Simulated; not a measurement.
# SrLaNiO4 (I4mm): melt, quench and glass, part 2 of 4

What does a liquid and a glass of the formula of SrLaNiO4 (I4mm) look like? Random packing, a short run at 3794 K, a quench and a relaxation.

DFT PBE, scalar-relativistic, plane waves, PAW.

## Step 7: Snapshots as a file

Extended XYZ, with forces in eV/Å:

```xyz
14
Lattice="5.958 0.000 0.000 0.000 5.958 0.000 0.000 0.000 5.958" Properties=species:S:1:pos:R:3:forces:R:3 pbc="T T T" time_fs=68.0 T=3653 dE=5.7294
La    1.216    1.542    3.876    1.423   -0.564   -3.991
La    4.051    2.117    1.702    0.106   -0.818   -0.173
Ni    3.302    6.215    5.576    0.273    2.019   -0.101
Ni    0.233    1.448    6.061   -2.092    0.920    0.535
O     2.666    2.971    3.039   -0.887    1.362   -0.561
O     5.756    3.751    1.997   -5.017   -3.529    3.836
O     0.728    3.253    4.812   -0.963   -0.096    2.237
O     5.383    6.000    6.850    0.082    1.066   -0.333
O     1.841    1.027    0.736    1.781   -0.578   -0.092
O     4.224    2.096    5.364    1.382   -2.462    1.928
O     3.514    0.662    3.819    0.200   -2.374   -0.774
O     3.118    4.454   -0.134    0.401    1.815    0.620
Sr    1.256    4.326    0.897    2.029    2.226   -0.857
Sr    4.491    4.011    4.258    1.282    1.013   -2.273
14
Lattice="5.958 0.000 0.000 0.000 5.958 0.000 0.000 0.000 5.958" Properties=species:S:1:pos:R:3:forces:R:3 pbc="T T T" time_fs=138.0 T=3524 dE=4.2926
La    1.283    1.645    3.761   -1.367   -1.265   -2.183
La    3.881    2.088    1.786    4.691   -1.141   -2.310
Ni    3.331    6.286    5.486    1.541    6.138    0.260
Ni    0.707    1.631    6.113   -4.691   -0.632    3.424
O     2.394    3.248    2.808    1.805   -1.409    3.458
O     5.447    3.840    1.703   -2.023   -2.213    1.834
O     1.159    3.198    5.424   -0.287    0.313   -1.423
O     5.945    6.361    7.412   -0.346    0.992    0.185
O     2.137    1.084    0.837    3.097   -1.137    0.712
O     4.942    1.675    5.200    0.001    0.296   -0.140
O     3.361    0.256    3.777   -0.578    0.370   -3.027
O     3.286    4.748   -0.195   -0.075   -5.303    0.788
Sr    1.592    4.457    1.376   -2.163    4.269   -2.566
Sr    4.635    4.130    3.966    0.396    0.724    0.987
14
Lattice="5.958 0.000 0.000 0.000 5.958 0.000 0.000 0.000 5.958" Properties=species:S:1:pos:R:3:forces:R:3 pbc="T T T" time_fs=206.0 T=3127 dE=4.3913
La    1.263    1.385    3.311   -1.388    3.701    2.015
La    4.359    1.738    1.826   -5.117    3.022   -0.369
Ni    3.019    6.183    5.338    1.143    0.752    3.237
Ni    0.541    2.137    6.410    0.929   -1.739   -3.237
O     3.033    3.858    2.693   -0.893   -1.941   -0.421
O     5.835    3.414    2.402    0.608   -1.993   -0.359
O     1.045    3.323    5.160   -0.153   -0.305    0.559
O     5.874    6.356    7.751    1.459   -0.912    0.081
O     2.193    1.629    1.028   -0.001   -0.662   -0.531
O     5.385    1.491    5.002    0.524   -0.137    1.208
O     3.182    0.453    3.686    0.838    0.047   -1.772
O     3.549    4.827    0.382   -0.261    1.084   -0.959
Sr    1.352    4.705    1.243    1.096   -0.707   -0.509
Sr    4.646    4.397    4.081    1.217   -0.210    1.056
14
Lattice="5.958 0.000 0.000 0.000 5.958 0.000 0.000 0.000 5.958" Properties=species:S:1:pos:R:3:forces:R:3 pbc="T T T" time_fs=274.0 T=4352 dE=4.5946
La    1.297    1.549    3.281   -0.547    3.271    2.224
La    4.360    1.583    1.731   -4.086    2.258   -3.482
Ni    3.019    6.546    4.894   -1.716    0.203    4.362
Ni    0.851    2.367    6.508   -1.109   -0.397   -2.126
O     2.571    3.206    2.622    1.263   -2.026    0.286
O     5.861    3.159    2.114    0.440   -0.433   -0.515
O     0.808    3.738    5.397    0.455   -0.272    0.329
O     5.761    6.138    8.190    1.593   -0.193    0.637
O     1.902    0.965    0.303    1.677    1.289    0.051
O     5.721    1.445    5.252   -0.807    0.343    0.453
O     3.285    0.172    3.249   -2.754    1.668   -3.027
O     3.505    5.086   -0.084   -0.292    0.740    0.586
Sr    1.569    4.870    1.592    1.145   -0.414   -1.735
Sr    4.869    5.140    4.043    4.736   -6.037    1.957
14
Lattice="5.958 0.000 0.000 0.000 5.958 0.000 0.000 0.000 5.958" Properties=species:S:1:pos:R:3:forces:R:3 pbc="T T T" time_fs=342.0 T=4051 dE=2.9853
La    1.008    2.075    3.390    3.446    0.220    2.800
La    4.383    1.532    1.554   -3.257   -2.649   -0.993
Ni    2.583    6.832    4.982    0.590   -2.287    0.579
Ni    0.641    2.438    6.015   -1.009   -3.927    1.176
O     2.898    2.906    2.432    1.624   -0.449   -0.013
O     5.867    2.974    1.950   -0.333    3.271   -1.632
O     0.918    3.910    5.485    0.836    4.302   -1.744
O     6.188    6.293    8.751   -2.026   -2.847   -1.380
O     1.410    0.851    0.344    0.675    0.940    0.306
O     5.134    2.067    4.923   -0.247    0.565    1.514
O     3.168    0.142    3.435   -0.836    2.192   -1.867
O     3.351    5.382   -0.290    0.456    0.190    1.979
Sr    1.944    4.787    1.825   -1.551    1.902   -1.934
Sr    4.640    4.586    3.859    1.632   -1.423    1.209
14
Lattice="5.958 0.000 0.000 0.000 5.958 0.000 0.000 0.000 5.958" Properties=species:S:1:pos:R:3:forces:R:3 pbc="T T T" time_fs=412.0 T=6072 dE=6.1286
La    0.901    2.050    3.621    1.952   -2.035    1.226
La    4.094    1.688    1.690    1.401   -1.219   -1.503
Ni    2.663    6.926    5.496    1.530   -0.612   -3.629
Ni    0.552    2.910    6.334    0.162    1.593   -3.766
O     2.850    3.337    4.185    0.119   -0.668   -1.535
O     6.084    3.260    2.096   -1.782    1.420   -0.880
O     0.820    4.314    4.917   -0.770   -1.565    1.703
O     6.267    6.306    7.765   -2.087   -0.070    2.247
O     1.763    1.694    0.787    1.248    0.732    1.707
O     5.341    1.973    5.296   -0.649    0.710    0.838
O     2.896    0.556    3.465    1.019    0.109   -0.880
O     3.967    5.649    0.083   -1.444    0.953    1.722
Sr    2.109    4.932    1.627   -1.665    0.223   -0.312
Sr    4.707    4.794    3.311    0.965    0.430    3.062
14
Lattice="5.958 0.000 0.000 0.000 5.958 0.000 0.000 0.000 5.958" Properties=species:S:1:pos:R:3:forces:R:3 pbc="T T T" time_fs=480.0 T=4974 dE=6.1842
La    1.004    1.560    3.440    2.196    6.003    5.255
La    4.097    1.688    1.603    1.800    1.715   -0.997
Ni    2.620    6.394    5.726    1.809   -0.742    0.209
Ni    0.341    3.154    6.124   -1.027   -2.359   -4.784
O     2.643    2.887    2.590    0.432    0.732    0.931
O     5.600    3.586    1.653    0.560   -0.600    2.672
O    -0.325    4.322    5.059    1.933   -0.039    1.234
O     5.943    6.279    8.453   -0.894   -2.318   -4.188
O     2.007    1.928    0.151   -2.960    2.761    1.334
O     4.985    1.999    5.045    1.646    0.353    0.449
O     2.733    0.112    4.106   -0.451   -1.110   -3.763
O     4.087    5.672    0.584   -2.149   -1.091    0.235
Sr    1.927    4.728    1.637   -1.422    0.270    0.470
Sr    4.528    4.951    3.268   -1.474   -3.576    0.941
```

## Step 8: The quench, with velocities drawn anew

Contents of input.yaml:

```yaml
crystal:
  lattice:
    - [5.9579158852, 0.0, 0.0]
    - [0.0, 5.9579158852, 0.0]
    - [0.0, 0.0, 5.9579158852]
  atoms:
    - { symbol: La, position: [0.1685285755, 0.2618034181, 0.5773042597] }
    - { symbol: La, position: [0.6875768387, 0.2833728718, 0.2690232756] }
    - { symbol: Ni, position: [0.4397368799, 0.0732181134, 0.9610301209] }
    - { symbol: Ni, position: [0.0572847257, 0.5293678225, 0.0278503097] }
    - { symbol: O, position: [0.4436291654, 0.484645725, 0.4346716129] }
    - { symbol: O, position: [0.9399103801, 0.6018857132, 0.2774002995] }
    - { symbol: O, position: [0.9454007728, 0.7255035558, 0.8491518256] }
    - { symbol: O, position: [0.9975367336, 0.0538702608, 0.4187518671] }
    - { symbol: O, position: [0.336935466, 0.3235638593, 0.0253790085] }
    - { symbol: O, position: [0.8366860904, 0.3355659867, 0.8467450454] }
    - { symbol: O, position: [0.458743432, 0.0187843498, 0.6892378701] }
    - { symbol: O, position: [0.6860324373, 0.9519983333, 0.0980154212] }
    - { symbol: Sr, position: [0.3233591631, 0.7935381131, 0.2747005371] }
    - { symbol: Sr, position: [0.7599326472, 0.8310282356, 0.5484922193] }
basis:
  ecutwfc: 420
kpoints:
  mp_grid: { grid: [1, 1, 1] }
hamiltonian:
  xc: pbe
scf:
  occupations: { method: gaussian, width: 0.1 }
  convergence: { dr2_threshold: 1.0e-06 }
output:
  forces: true
  stress: true
  eigenvalues: true
md:
  timestep: 2.0
  n_steps: 240
  ensemble: nvt_langevin
  friction: 0.04
  temperature: 3794
  initial_velocities: maxwell_boltzmann
  seed: 969016
  temperature_schedule: [{ n_steps: 240, end_temperature: 300 }]
```

Started as:

```console
> dft run input.yaml --threads 8 --pin off --max-ram 14336MiB --backend cpu --events-out ev --progress --plain --runs-dir out
```

The program printed, cut to the lines that bear on the results:

```text
Warning: md: disabling space-group detection — thermal motion breaks the input geometry's symmetry, so no spatial operation reduces the k-mesh or symmetrises the density; time reversal is kept, so that k and −k are solved as one point where they differ and the mesh holds both, and exact [...]
Warning: scf.convergence.dr2_threshold = 1e-6 eV is looser than this run's default, which is 1e-7 eV or tighter. The error in the forces grows as the threshold's square root, so leave the key out unless less accurate forces are enough
Warning: output.stress: scf.convergence.dr2_threshold = 1e-6 eV is looser than the 1.4e-9 eV advised for a printed stress (1e-10 eV for each atom of the cell: 14). What an SCF threshold leaves in a stress goes as its square root, and in the free energy as the threshold itself, and one [...]
Warning: RAYON_NUM_THREADS=8 ignored (pool sized by the plan → 8); use --threads N
[...]
md step     0: t =     0.00 fs  T =  3523.0 K (target 3794.0 K)  F+E_penalty+E_count = -35807.77460890 eV  E_kin = 6.375362 eV  P_inst = 24.9366 GPa  (11 SCF iters)
[...]
md step     9: t =    18.00 fs  T =  4299.2 K (target 3670.3 K)  F+E_penalty+E_count = -35808.58326825 eV  E_kin = 7.780054 eV  P_inst = 18.0974 GPa  (13 SCF iters)
[...]
md step    18: t =    36.00 fs  T =  3600.5 K (target 3539.2 K)  F+E_penalty+E_count = -35806.53890175 eV  E_kin = 6.515689 eV  P_inst = 20.8321 GPa  (10 SCF iters)
[...]
md step    27: t =    54.00 fs  T =  4907.8 K (target 3408.2 K)  F+E_penalty+E_count = -35807.72989235 eV  E_kin = 8.881283 eV  P_inst = 21.2344 GPa  (13 SCF iters)
[...]
md step    35: t =    70.00 fs  T =  2589.5 K (target 3291.7 K)  F+E_penalty+E_count = -35807.59831381 eV  E_kin = 4.686045 eV  P_inst = 20.8964 GPa  (13 SCF iters)
md step    36: t =    72.00 fs  T =  2615.2 K (target 3277.2 K)  F+E_penalty+E_count = -35807.56952214 eV  E_kin = 4.732651 eV  P_inst = 21.0535 GPa  (13 SCF iters)
```

## Step 9: The log goes on: quench, thermostat set-point from 3794 to 300 K

The log, continued, cut to the lines that bear on the results:

```text
md step    37: t =    74.00 fs  T =  2904.9 K (target 3262.6 K)  F+E_penalty+E_count = -35807.61077642 eV  E_kin = 5.256769 eV  P_inst = 21.3745 GPa  (9 SCF iters)
[...]
md step    66: t =   132.00 fs  T =  3149.6 K (target 2840.4 K)  F+E_penalty+E_count = -35809.50470987 eV  E_kin = 5.699708 eV  P_inst = 22.2652 GPa  (14 SCF iters)
[...]
md step   124: t =   248.00 fs  T =  3152.9 K (target 1996.0 K)  F+E_penalty+E_count = -35813.20194601 eV  E_kin = 5.705666 eV  P_inst = 14.4178 GPa  (8 SCF iters)
[...]
md step   152: t =   304.00 fs  T =  1281.7 K (target 1588.4 K)  F+E_penalty+E_count = -35813.04614339 eV  E_kin = 2.319503 eV  P_inst = 11.7389 GPa  (13 SCF iters)
md step   153: t =   306.00 fs  T =  1226.6 K (target 1573.9 K)  F+E_penalty+E_count = -35813.08756848 eV  E_kin = 2.219792 eV  P_inst = 11.1934 GPa  (11 SCF iters)
```

## Step 10: More of the same log: quench, thermostat set-point from 3794 to 300 K

Output, continued, cut to the lines that bear on the results:

```text
md step   154: t =   308.00 fs  T =  1072.2 K (target 1559.3 K)  F+E_penalty+E_count = -35813.16565029 eV  E_kin = 1.940284 eV  P_inst = 10.5236 GPa  (12 SCF iters)
[...]
md step   175: t =   350.00 fs  T =  1440.3 K (target 1253.6 K)  F+E_penalty+E_count = -35814.70070844 eV  E_kin = 2.606475 eV  P_inst = 10.3249 GPa  (8 SCF iters)
[...]
  atom   7  O     -0.20552629     0.29727710    -0.29347334
  atom   8  O      0.98961135     0.46523523     0.14873741
[...]
--- Stress (GPa, compression-positive) ---
       10.454937      -2.676810      -1.443828
       -2.676819       7.710028       2.289006
       -1.443834       2.289011       5.998643
  P = ⅓ Tr σ = 8.0545 GPa (80.545 kbar)
--- Band table (eV) ---
[...]
--- MD trajectory: 240 steps, t = 0.0 → 480.0 fs ---
  final state: T = 439.2 K   F+E_penalty+E_count = -35815.92800695 eV   E_kin = 0.794764 eV
```

Wall time 2.6 min (8 threads of Intel Xeon Platinum 8488C (Sapphire Rapids), shared host); peak memory 0.47 GiB.

## Step 11: What the atoms did

One step in 10; energies are changes from step 0; msd is the mean square displacement from the start, the centre of mass held:

| time (fs) | T (K) | potential energy change (meV/atom) | pressure (GPa) | msd O (Å²) | msd Sr (Å²) | msd Ni (Å²) | msd La (Å²) |
| --- | --- | --- | --- | --- | --- | --- | --- |
| 0.0 | 3523 | 0.0 | 24.9 | 0.000 | 0.000 | 0.000 | 0.000 |
| 20.0 | 4525 | -34.0 | 18.4 | 0.198 | 0.072 | 0.072 | 0.002 |
| 40.0 | 3270 | 99.9 | 22.0 | 0.458 | 0.225 | 0.148 | 0.007 |
| 60.0 | 5236 | -33.7 | 22.0 | 0.591 | 0.304 | 0.235 | 0.029 |
| 80.0 | 2898 | -8.7 | 22.2 | 0.555 | 0.324 | 0.294 | 0.055 |
| 100.0 | 3760 | -66.7 | 20.6 | 0.435 | 0.253 | 0.305 | 0.047 |
| 120.0 | 1810 | -103.6 | 17.8 | 0.337 | 0.265 | 0.306 | 0.085 |
| 140.0 | 2945 | -140.9 | 23.0 | 0.325 | 0.223 | 0.238 | 0.091 |
| 160.0 | 3633 | -288.2 | 16.6 | 0.379 | 0.146 | 0.191 | 0.152 |
| 180.0 | 2092 | -219.6 | 20.7 | 0.424 | 0.137 | 0.192 | 0.266 |
| 200.0 | 2220 | -232.3 | 18.0 | 0.417 | 0.133 | 0.248 | 0.319 |
| 220.0 | 2443 | -258.3 | 15.7 | 0.294 | 0.144 | 0.267 | 0.290 |
| 240.0 | 2444 | -341.1 | 17.0 | 0.276 | 0.194 | 0.257 | 0.267 |
| 260.0 | 1988 | -375.0 | 14.8 | 0.424 | 0.282 | 0.205 | 0.189 |
| 280.0 | 1835 | -339.4 | 13.6 | 0.542 | 0.384 | 0.182 | 0.169 |
| 300.0 | 1849 | -381.1 | 12.6 | 0.711 | 0.477 | 0.238 | 0.157 |
| 320.0 | 910 | -410.7 | 8.3 | 0.747 | 0.530 | 0.249 | 0.162 |
| 340.0 | 1349 | -478.2 | 6.3 | 0.683 | 0.512 | 0.280 | 0.158 |
| 360.0 | 1210 | -457.9 | 16.3 | 0.592 | 0.521 | 0.357 | 0.142 |
| 380.0 | 1709 | -505.7 | 12.2 | 0.524 | 0.628 | 0.396 | 0.126 |
| 400.0 | 931 | -508.9 | 8.2 | 0.583 | 0.670 | 0.485 | 0.096 |
| 420.0 | 963 | -538.9 | 10.5 | 0.560 | 0.710 | 0.565 | 0.101 |
| 440.0 | 947 | -541.8 | 8.6 | 0.550 | 0.760 | 0.687 | 0.127 |
| 460.0 | 668 | -576.6 | 8.7 | 0.617 | 0.745 | 0.806 | 0.175 |
| 480.0 | 439 | -582.4 | 8.5 | 0.710 | 0.739 | 0.950 | 0.219 |

time (fs), T (K) and a bar:
```
      0.0       3523 #######################
     20.0       4525 ##############################
     42.0       3251 #####################
     62.0       4059 ###########################
     84.0       2819 #################
    104.0       3871 #########################
    126.0       2319 ##############
    146.0       3766 ########################
    166.0       2924 ##################
    188.0       1670 #########
    208.0       2706 #################
    230.0       2014 ############
    250.0       3023 ###################
    272.0       1629 #########
    292.0       1419 #######
    314.0        945 ####
    334.0       1021 ####
    354.0        937 ####
    376.0       1545 ########
    396.0        973 ####
    418.0       1023 ####
    438.0        831 ###
    460.0        668 ##
    480.0        439
```

Pair distribution over the second half of the run:

| r (Å) | g O–O | g La–O | g Ni–O |
| --- | --- | --- | --- |
| 0.68 | 0.00 | 0.00 | 0.00 |
| 0.84 | 0.00 | 0.00 | 0.00 |
| 1.00 | 0.00 | 0.00 | 0.00 |
| 1.16 | 0.00 | 0.00 | 0.00 |
| 1.32 | 0.00 | 0.00 | 0.00 |
| 1.48 | 0.00 | 0.00 | 0.00 |
| 1.64 | 0.00 | 0.00 | 2.00 |
| 1.80 | 0.00 | 0.00 | 7.09 |
| 1.96 | 0.00 | 0.12 | 4.24 |
| 2.12 | 0.00 | 1.62 | 1.02 |
| 2.28 | 0.02 | 3.89 | 0.48 |
| 2.44 | 0.19 | 4.20 | 0.41 |
| 2.60 | 0.58 | 3.08 | 0.13 |
| 2.76 | 1.42 | 1.40 | 0.04 |
| 2.92 | 2.07 | 0.56 | 0.01 |

First peaks of g(r) that rise above 1 (not always the tallest), and, where a minimum follows, the mean number of second-named atoms round a first-named one up to the next minimum:

| pair | peak (Å) | height | minimum (Å) | neighbours |
| --- | --- | --- | --- | --- |
| La–O | 2.36 | 4.3 | - | - |
| Ni–O | 1.88 | 7.2 | - | - |

## Step 12: Frames from the trajectory

Positions (Å) and forces (eV/Å):

```xyz
14
Lattice="5.958 0.000 0.000 0.000 5.958 0.000 0.000 0.000 5.958" Properties=species:S:1:pos:R:3:forces:R:3 pbc="T T T" time_fs=68.0 T=2769 dE=0.0392
La    1.163    1.480    3.548    1.882   -0.348   -2.250
La    4.335    1.805    1.394   -1.300    0.066    2.100
Ni    2.683    0.705    5.679    0.491   -2.125   -0.060
Ni    0.129    2.862   -0.410    0.685    3.083   -0.116
O     2.745    3.191    3.200    0.097   -1.310   -2.082
O     5.864    3.475    1.174   -1.037    0.424    2.764
O     7.040    4.656    4.803   -1.054   -0.444    0.967
O     5.760    0.426    2.140    1.712   -0.598    0.948
O     1.418    1.864   -0.045    2.883   -1.510    1.029
O     5.068    2.313    4.307   -0.154   -2.315   -0.358
O     3.510    0.274    4.188   -1.075    0.509    0.013
O     3.579    5.708    1.087    1.048    1.219   -1.973
Sr    1.818    4.661    1.438   -2.065   -1.347    0.845
Sr    4.982    4.286    3.517   -2.113    4.695   -1.828
14
Lattice="5.958 0.000 0.000 0.000 5.958 0.000 0.000 0.000 5.958" Properties=species:S:1:pos:R:3:forces:R:3 pbc="T T T" time_fs=138.0 T=3386 dE=-2.0648
La    1.303    1.871    3.466   -0.958    2.198   -2.450
La    4.445    1.779    1.367   -2.082   -2.798    1.625
Ni    2.985    0.582    5.403   -0.521   -1.731   -0.686
Ni   -0.106    3.061   -0.211    0.900    0.235    0.792
O     2.867    2.930    2.303    1.049    0.688    0.399
O     5.764    3.320    1.704    2.231    1.537   -0.594
O     6.841    4.285    5.074   -0.439    0.645   -0.969
O     6.138    0.025    2.052   -2.843    3.489    1.830
O     2.104    2.060   -0.323    1.260   -0.833    0.879
O     5.360    2.224    4.353   -3.224   -0.294    0.476
O     2.475    0.213    3.714    3.566   -3.051    1.066
O     3.760    5.553    0.730    0.272    0.797   -1.779
Sr    1.694    4.789    1.345    1.300   -1.540   -0.447
Sr    4.694    4.553    3.435   -0.512    0.658   -0.143
14
Lattice="5.958 0.000 0.000 0.000 5.958 0.000 0.000 0.000 5.958" Properties=species:S:1:pos:R:3:forces:R:3 pbc="T T T" time_fs=206.0 T=3480 dE=-3.9013
La    1.363    2.224    3.642   -1.725   -1.850   -1.719
La    4.464    1.537    1.393   -2.846   -1.136    0.180
Ni    2.715    0.435    5.075    0.403   -1.689    1.647
Ni    0.423    2.750   -0.046    1.623    1.508    0.596
O     2.982    3.032    2.630    1.647   -0.042   -0.325
O     6.001    3.106    1.708    0.066    0.557    1.678
O     6.611    4.313    5.092    0.013   -0.525   -0.626
O     5.912    0.362    2.479    0.900    0.488    0.002
O     2.308    1.917    0.064   -1.675   -1.047   -0.824
O     4.926    2.280    5.092    0.416    0.042   -0.987
O     2.678    0.139    3.333    0.478    0.985   -0.103
O     3.484    5.112    0.048    0.297    1.141    0.186
Sr    1.741    4.649    1.710   -0.484    2.971   -2.050
Sr    4.592    4.689    3.257    0.886   -1.402    2.345
14
Lattice="5.958 0.000 0.000 0.000 5.958 0.000 0.000 0.000 5.958" Properties=species:S:1:pos:R:3:forces:R:3 pbc="T T T" time_fs=274.0 T=1929 dE=-4.8984
La    1.136    2.066    3.445    1.271   -1.993   -0.695
La    4.220    1.518    1.452    1.130   -1.057   -2.071
Ni    2.723    0.154    5.074   -1.869   -0.541   -0.217
Ni    0.520    2.918    0.048    0.738   -0.197   -3.077
O     2.852    2.861    2.172   -0.929    3.079    2.524
O     6.075    3.199    1.672   -1.554    0.071    3.059
O     7.195    4.398    5.105   -0.113   -0.895   -0.402
O     5.998    0.416    2.101   -0.343    0.014    2.550
O     2.094    1.318    0.407   -1.192   -0.176   -2.685
O     5.262    2.178    4.796    0.414    1.056    0.470
O     3.079    0.183    3.249   -0.762    0.111    1.075
O     3.797    5.464    0.260    0.934   -1.096    0.187
Sr    1.588    4.962    1.658    2.317    0.868   -1.512
Sr    4.593    4.309    3.386   -0.041    0.757    0.794
14
Lattice="5.958 0.000 0.000 0.000 5.958 0.000 0.000 0.000 5.958" Properties=species:S:1:pos:R:3:forces:R:3 pbc="T T T" time_fs=342.0 T=1480 dE=-6.8264
La    1.175    1.944    3.489   -0.724   -0.363   -0.949
La    4.045    1.435    1.371    1.559    0.823   -0.540
Ni    2.592   -0.006    5.003   -0.554   -1.977   -0.678
Ni    0.663    2.885   -0.101   -0.926    0.149    1.019
O     2.731    2.972    2.474    1.108    1.027   -0.909
O     5.850    3.182    1.575   -0.140   -0.112    0.213
O     7.357    4.324    4.975    0.213   -0.112    0.374
O     5.710    0.385    2.702    0.349    0.019   -1.213
O     1.614    1.297    0.065    1.515   -0.025   -0.666
O     5.081    2.340    4.896    1.182    0.568    0.769
O     2.968    0.240    3.103   -0.983   -0.061    0.855
O     4.090    5.166   -0.279   -1.202    1.664    0.799
Sr    1.485    5.228    1.486   -0.780   -1.859    0.398
Sr    4.674    4.322    3.467   -0.618    0.260    0.527
14
Lattice="5.958 0.000 0.000 0.000 5.958 0.000 0.000 0.000 5.958" Properties=species:S:1:pos:R:3:forces:R:3 pbc="T T T" time_fs=412.0 T=1083 dE=-7.2721
La    1.154    1.902    3.387    0.371    0.433    0.914
La    4.190    1.556    1.344    0.337    0.161   -1.011
Ni    2.657   -0.043    5.007   -2.664   -0.558   -1.897
Ni    1.013    2.720    0.327   -1.366    0.918   -0.104
O     2.651    3.055    2.117   -0.038   -0.551   -0.205
O     5.802    3.278    1.774    0.412   -0.592    0.125
O     7.267    4.560    5.290    0.215   -0.649   -2.156
O     5.769    0.282    2.608   -0.915    1.448   -0.120
O     2.168    1.577   -0.221    1.385   -1.609   -0.235
O     5.532    2.467    5.110    0.088   -0.410    0.508
O     2.737   -0.072    3.192    0.085    1.293    0.090
O     3.886    5.326   -0.002    2.429   -0.020    2.033
Sr    1.370    5.170    1.429    0.940   -0.415    1.294
Sr    4.907    4.391    3.729   -1.280    0.551    0.762
14
Lattice="5.958 0.000 0.000 0.000 5.958 0.000 0.000 0.000 5.958" Properties=species:S:1:pos:R:3:forces:R:3 pbc="T T T" time_fs=480.0 T=439 dE=-8.1534
La    1.134    2.016    3.501    1.496   -1.532   -0.225
La    4.289    1.512    1.273   -2.233   -0.841   -1.156
Ni    2.485   -0.301    4.822   -0.270    0.231   -1.009
Ni    0.954    2.419    0.563    1.612   -0.474   -0.760
O     2.457    2.996    1.595   -0.504   -0.340    1.178
O     5.752    3.160    1.842    0.610    0.688    0.058
O     7.287    4.284    4.760   -0.206    0.297   -0.293
O     5.630    0.244    2.565    0.990    0.465    0.149
O     2.265    1.336   -0.174   -0.555   -0.226   -0.647
O     5.623    2.108    5.196   -0.630    0.236    0.766
O     2.798    0.100    3.057   -0.944   -0.222    0.017
O     3.896    5.510   -0.203    1.242   -0.810    0.539
Sr    1.249    5.040    1.241    0.352    1.041    0.481
Sr    4.831    4.307    3.663   -0.960    1.486    0.900
```

(Continued in part 3 of 4.)
